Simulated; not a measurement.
**Te2Mo: a line through a two-coordinate scan**

Aim: follow the energy of Te2Mo (P6_3/mmc, No. 194; 6 atoms in the cell) along one coordinate, shift of Mo5 along [1 0 0], with the other held at shift of Mo5 along [0 0 1] = −0.672 Å.

Computed with an electronic-structure code (DFT LDA+D3(BJ), scalar-relativistic, plane waves, PAW, unless a step's input says otherwise).

2 further runs of the same task are left out: 2 that didn't finish. Runs told in other sessions of the task aren't counted.

### Step 1. The structure to begin with

The structure is hexagonal, space group P6_3/mmc (No. 194). Conventional cell: a = 3.415 Å, b = 3.415 Å, c = 13.213 Å, α = 90.00°, β = 90.00°, γ = 120.00°. Te (site symmetry 3m) has 3 Mo at 2.67 Å in its first shell of neighbours. Mo (site symmetry -6m2) has 6 Te at 2.67 Å in its first shell of neighbours.

As a file:

```xyz
6
Lattice="3.4151 0.0000 0.0000 -1.7076 2.9576 0.0000 0.0000 0.0000 13.2132" Properties=species:S:1:pos:R:3 pbc="T T T"
Te    0.0000    1.9717    1.4995
Te    1.7076    0.9859    8.1063
Te    1.7076    0.9859   11.7138
Te    0.0000    1.9717    5.1070
Mo    0.0000    1.9717    9.9100
Mo    1.7076    0.9859    3.3032
```

It goes back to an entry of the Materials Project, which need not be the stable form.

It is the result of an earlier relaxation at this level (volume 22.24 Å³/atom; gap on the mesh: 0.32 eV).

### Step 2. What is varied

Atoms count from 1 in the order of the input.

One atom moved over a plane, all else fixed.

- shift of Mo5 along [1 0 0]: 11 values from −1.120 to 1.120 Å
- shift of Mo5 along [0 0 1]: 11 values from −1.120 to 1.120 Å

Nothing else is relaxed (all other atoms fixed). Energies count from the relaxed crystal. Points are written as (first, second).

### Step 3. Grid point (−1.120 Å, −0.672 Å)

input.yaml

```yaml
crystal:
  lattice:
    - [3.4151434693, 0.0, 0.0]
    - [-1.7075717346, 2.957601002, 0.0]
    - [0.0, 0.0, 13.2132497201]
  atoms:
    - { symbol: Te, position: [0.3333333333, 0.6666666667, 0.1134893653] }
    - { symbol: Te, position: [0.6666666667, 0.3333333333, 0.6134893653] }
    - { symbol: Te, position: [0.6666666667, 0.3333333333, 0.8865106347] }
    - { symbol: Te, position: [0.3333333333, 0.6666666667, 0.3865106347] }
    - { symbol: Mo, position: [0.0053822501, 0.6666666667, 0.6991419587] }
    - { symbol: Mo, position: [0.6666666667, 0.3333333333, 0.25] }
basis:
  ecutwfc: 420
kpoints:
  mp_grid: { grid: [12, 12, 4] }
hamiltonian:
  xc: lda
  pseudopotentials: { kind: paw, paw: { folder: soft_1 } }
  dispersion: d3bj
scf:
  occupations: { method: gaussian, width: 0.03 }
output:
  forces: true
  stress: true
  eigenvalues: true
```

On the command line:

```console
$ dft run input.yaml --threads 2 --pin off --max-ram 4096MiB --backend cpu --events-out ev --progress --plain --runs-dir out
```

The program printed (excerpt; [...] marks lines left out):

```text
Warning: <dir> the record states the generating functional pbe (its physics header spells it `PBE`), which answers neither for hamiltonian.xc's functional nor for the lda family's — results may be inconsistent (PPs are generated against a specific XC)
[...]
Warning: the engine holds no damping parameters fitted to this dispersion correction and functional, so the run takes those fitted to pbe (hamiltonian.dispersion, under Limitations)
Warning: RAYON_NUM_THREADS=2 ignored (pool sized by the plan → 2); use --threads N
[...]
Pseudopotentials: kind: paw
Pseudopotential: Te, paw, valence charge 16, recommended cutoff 420 eV (normal), <dir>
Pseudopotential: Mo, paw, valence charge 14, recommended cutoff 420 eV (normal), <dir>
Functional definition: SPW92
[...]
Crystal: 6 atoms, lattice volume = 133.462 Å³
Basis set: ecut = 420 eV, 2613 PW (Γ)
Bands: 56, of which v1, the nominal top of the filled ones, is band 46 counted from 1 (45 counted from 0)
Symmetry: 1 space group operations
Space group: P1 (ITA 1), of the structure as read, at distance tolerance 5.1e-5 Å
k-points: 292 of 576 (time reversal used)
[...]
SCF iter   1: F=—  HF=-36978.126219 eV  |F-HF|=—  |Δ(HF+E_count)|=         —  Δρ=8.13e-2  dr2=3.22e1  ethr=3.10e-3  ⟨swp⟩=7.6  Hψ=81630  notcnv=0  defer=8
[...]
SCF iter  13: F=-36974.948697 eV  HF=-36974.948697 eV  |F-HF|=3.11e-8  |Δ(HF+E_count)|=   2.24e-8  Δρ=1.87e-6  dr2=3.49e-8  ethr=1.09e-10  ⟨swp⟩=13.7  Hψ=77813  notcnv=0
[...]
SCF converged after 13 iterations
Free energy (F): -36974.948697 eV
[...]
E sigma→0 (E₀):  -36974.948029 eV
Entropy (-TS):   -0.001338 eV (-0.223 meV/atom)
Fermi energy:    14.548273 eV
[...]
--- Forces (eV/Å), atoms counted from 1 ---
  atom   1  Te    -0.03156418     0.00615046    -0.04428261
  atom   2  Te   -32.09225237   -53.83904229   -62.82901347
  atom   3  Te     0.02988451    -0.01589820    -0.70411361
  atom   4  Te     0.11055285    -0.06055635    -0.00825279
  atom   5  Mo    31.99595970    53.93062501    63.49776519
  atom   6  Mo    -0.01259879    -0.02130343     0.08789245
[...]
--- Stress (GPa, compression-positive) ---
       19.828553      40.879869      42.986114
       40.879869      64.324703      73.649195
       42.986112      73.649191      83.830886
  P = ⅓ Tr σ = 55.9947 GPa (559.947 kbar)
--- Band table (eV; the first three rows and the last of 292) ---
[...]
```

Run time: 57 s. Hardware: 2 threads of Intel Xeon 6975P-C (Granite Rapids), shared host; peak memory 1.5 GiB.

On the map this point reads 25.2 eV.

### Step 4. Grid point (−0.896 Å, −0.672 Å)

Changes to input.yaml since step 3:

```diff
@@ -10,3 +10,3 @@
     - { symbol: Te, position: [0.3333333333, 0.6666666667, 0.3865106347] }
-    - { symbol: Mo, position: [0.0053822501, 0.6666666667, 0.6991419587] }
+    - { symbol: Mo, position: [0.0709724668, 0.6666666667, 0.6991419587] }
     - { symbol: Mo, position: [0.6666666667, 0.3333333333, 0.25] }
```

On the command line:

```console
$ dft run input.yaml --threads 2 --pin off --max-ram 4096MiB --backend cpu --events-out ev --progress --plain --runs-dir out
```

The program printed (excerpt; [...] marks lines left out):

```text
Warning: <dir> the record states the generating functional pbe (its physics header spells it `PBE`), which answers neither for hamiltonian.xc's functional nor for the lda family's — results may be inconsistent (PPs are generated against a specific XC)
[...]
Warning: the engine holds no damping parameters fitted to this dispersion correction and functional, so the run takes those fitted to pbe (hamiltonian.dispersion, under Limitations)
Warning: RAYON_NUM_THREADS=2 ignored (pool sized by the plan → 2); use --threads N
[...]
Pseudopotentials: kind: paw
Pseudopotential: Te, paw, valence charge 16, recommended cutoff 420 eV (normal), <dir>
Pseudopotential: Mo, paw, valence charge 14, recommended cutoff 420 eV (normal), <dir>
Functional definition: SPW92
[...]
Crystal: 6 atoms, lattice volume = 133.462 Å³
Basis set: ecut = 420 eV, 2613 PW (Γ)
Bands: 56, of which v1, the nominal top of the filled ones, is band 46 counted from 1 (45 counted from 0)
Symmetry: 1 space group operations
Space group: P1 (ITA 1), of the structure as read, at distance tolerance 5.1e-5 Å
k-points: 292 of 576 (time reversal used)
[...]
SCF iter   1: F=—  HF=-36984.332798 eV  |F-HF|=—  |Δ(HF+E_count)|=         —  Δρ=6.76e-2  dr2=1.99e1  ethr=3.10e-3  ⟨swp⟩=7.4  Hψ=78246  notcnv=0  defer=4
[...]
SCF iter  13: F=-36981.942943 eV  HF=-36981.942943 eV  |F-HF|=2.66e-8  |Δ(HF+E_count)|=   9.26e-9  Δρ=1.67e-6  dr2=2.85e-8  ethr=1.09e-10  ⟨swp⟩=13.3  Hψ=72722  notcnv=0
[...]
SCF converged after 13 iterations
Free energy (F): -36981.942943 eV
[...]
E sigma→0 (E₀):  -36981.941931 eV
Entropy (-TS):   -0.002024 eV (-0.337 meV/atom)
Fermi energy:    14.597333 eV
[...]
--- Forces (eV/Å), atoms counted from 1 ---
  atom   1  Te    -0.04125180    -0.00157435    -0.04090834
  atom   2  Te   -29.60089108   -35.04810433   -43.15690580
  atom   3  Te     0.05998457     0.01146937    -0.89839603
  atom   4  Te     0.10180132    -0.05922324    -0.05987143
  atom   5  Mo    29.49413726    35.12908130    44.08102431
  atom   6  Mo    -0.01378493    -0.03165186     0.07506254
[...]
--- Stress (GPa, compression-positive) ---
       26.756574      38.991763      39.682067
       38.991763      45.642893      48.129771
       39.682068      48.129771      56.794846
  P = ⅓ Tr σ = 43.0648 GPa (430.648 kbar)
--- Band table (eV; the first three rows and the last of 292) ---
[...]
```

Run time: 54 s. Hardware: 2 threads of Intel Xeon 6975P-C (Granite Rapids), shared host; peak memory 1.5 GiB.

That is 18.2 eV from the zero.

### Step 5. Point (−0.672 Å, −0.672 Å)

Changes to input.yaml since step 4:

```diff
@@ -10,3 +10,3 @@
     - { symbol: Te, position: [0.3333333333, 0.6666666667, 0.3865106347] }
-    - { symbol: Mo, position: [0.0709724668, 0.6666666667, 0.6991419587] }
+    - { symbol: Mo, position: [0.1365626834, 0.6666666667, 0.6991419587] }
     - { symbol: Mo, position: [0.6666666667, 0.3333333333, 0.25] }
@@ -26 +26,5 @@
   eigenvalues: true
+  write_density: true
+  write_potential: true
+  elf: true
+  volumetric_format: npy
```

On the command line:

```console
$ dft run input.yaml --threads 2 --pin off --max-ram 4096MiB --backend cpu --events-out ev --progress --plain --runs-dir out
```

The program printed (excerpt; [...] marks lines left out):

```text
Warning: <dir> the record states the generating functional pbe (its physics header spells it `PBE`), which answers neither for hamiltonian.xc's functional nor for the lda family's — results may be inconsistent (PPs are generated against a specific XC)
[...]
Warning: the engine holds no damping parameters fitted to this dispersion correction and functional, so the run takes those fitted to pbe (hamiltonian.dispersion, under Limitations)
Warning: RAYON_NUM_THREADS=2 ignored (pool sized by the plan → 2); use --threads N
[...]
Pseudopotentials: kind: paw
Pseudopotential: Te, paw, valence charge 16, recommended cutoff 420 eV (normal), <dir>
Pseudopotential: Mo, paw, valence charge 14, recommended cutoff 420 eV (normal), <dir>
Functional definition: SPW92
[...]
Crystal: 6 atoms, lattice volume = 133.462 Å³
Basis set: ecut = 420 eV, 2613 PW (Γ)
Bands: 56, of which v1, the nominal top of the filled ones, is band 46 counted from 1 (45 counted from 0)
Symmetry: 1 space group operations
Space group: P1 (ITA 1), of the structure as read, at distance tolerance 5.1e-5 Å
k-points: 292 of 576 (time reversal used)
[...]
SCF iter   1: F=—  HF=-36989.704353 eV  |F-HF|=—  |Δ(HF+E_count)|=         —  Δρ=5.71e-2  dr2=1.22e1  ethr=3.10e-3  ⟨swp⟩=7.4  Hψ=76495  notcnv=0  defer=2
[...]
SCF iter  12: F=-36987.867334 eV  HF=-36987.867334 eV  |F-HF|=5.41e-8  |Δ(HF+E_count)|=   4.90e-8  Δρ=2.37e-6  dr2=6.18e-8  ethr=1.09e-10  ⟨swp⟩=16.8  Hψ=123217  notcnv=0
[...]
SCF converged after 12 iterations
Free energy (F): -36987.867334 eV
[...]
E sigma→0 (E₀):  -36987.866491 eV
Entropy (-TS):   -0.001687 eV (-0.281 meV/atom)
Fermi energy:    14.625805 eV
[...]
--- Forces (eV/Å), atoms counted from 1 ---
  atom   1  Te    -0.03579339    -0.00981950    -0.04242982
  atom   2  Te   -22.95716423   -19.45092888   -27.49407859
  atom   3  Te    -0.02930918     0.04601498    -1.18462719
  atom   4  Te     0.07624287    -0.04379898    -0.13522759
  atom   5  Mo    22.95667535    19.49480841    28.79340591
  atom   6  Mo    -0.01065267    -0.03628205     0.06296373
[...]
--- Stress (GPa, compression-positive) ---
       26.616421      31.202680      30.530237
       31.202680      31.809381      26.922329
       30.530236      26.922327      34.920202
  P = ⅓ Tr σ = 31.1153 GPa (311.153 kbar)
--- Band table (eV; the first three rows and the last of 292) ---
[...]
```

Wall time 68 s (2 threads of Intel Xeon 6975P-C (Granite Rapids), shared host); peak memory 1.5 GiB.

Density in a lattice plane of the grid's cell (edges 3.42 and 13.21 Å, at 0.333 of the third edge), which holds Te and Mo.

Values in e/Å³, 12 rows by 6 columns:
```
0.32 0.13 0.33 2.31 9.53 2.29
0.25 0.12 0.23 0.78 2.30 0.82
0.29 0.18 0.12 0.14 0.20 0.27
0.71 0.31 0.32 0.85 2.57 1.29
0.37 0.16 0.33 2.25 9.37 2.23
0.08 0.08 0.09 0.13 0.15 0.12
0.33 0.47 0.33 0.15 0.09 0.15
0.35 0.37 0.35 0.37 0.48 0.37
0.37 0.19 0.37 4.09 7.07 4.08
0.35 0.37 0.35 0.37 0.48 0.37
0.32 0.47 0.32 0.14 0.09 0.14
0.09 0.08 0.08 0.12 0.15 0.12
```
Columns run along the first of these edges and rows up along the second, over one cell in 6 and 12 even steps from the bottom left corner. Atoms in the plane (fractional): Te at (0.67, 0.61), Te at (0.67, 0.89), Mo at (0.67, 0.25).

ELF in the same plane.

Ten even steps from '0' (0.04) to '9' (0.72):
```
716767
737202
737414
523778
222221
323664
535414
736202
515767
111353
797101
767414
767424
363595
242949
363585
767424
767414
686101
111353
```
Columns run along the first of these edges and rows up along the second, over one cell in 6 and 20 even steps from the bottom left corner. Atoms in the plane (fractional): Te at (0.67, 0.61), Te at (0.67, 0.89), Mo at (0.67, 0.25).

Both are smooth fields of the valence electrons: close to the nuclei they are not physical.

Outside the cores ELF peaks at 0.71 beside Te, off the lines to its neighbours, 1.2 Å from Te; 0.63 on the Te–Mo line, 1.3 Å from Te.

That is 12.2 eV from the zero.

(Continued in part 2 of 2.)
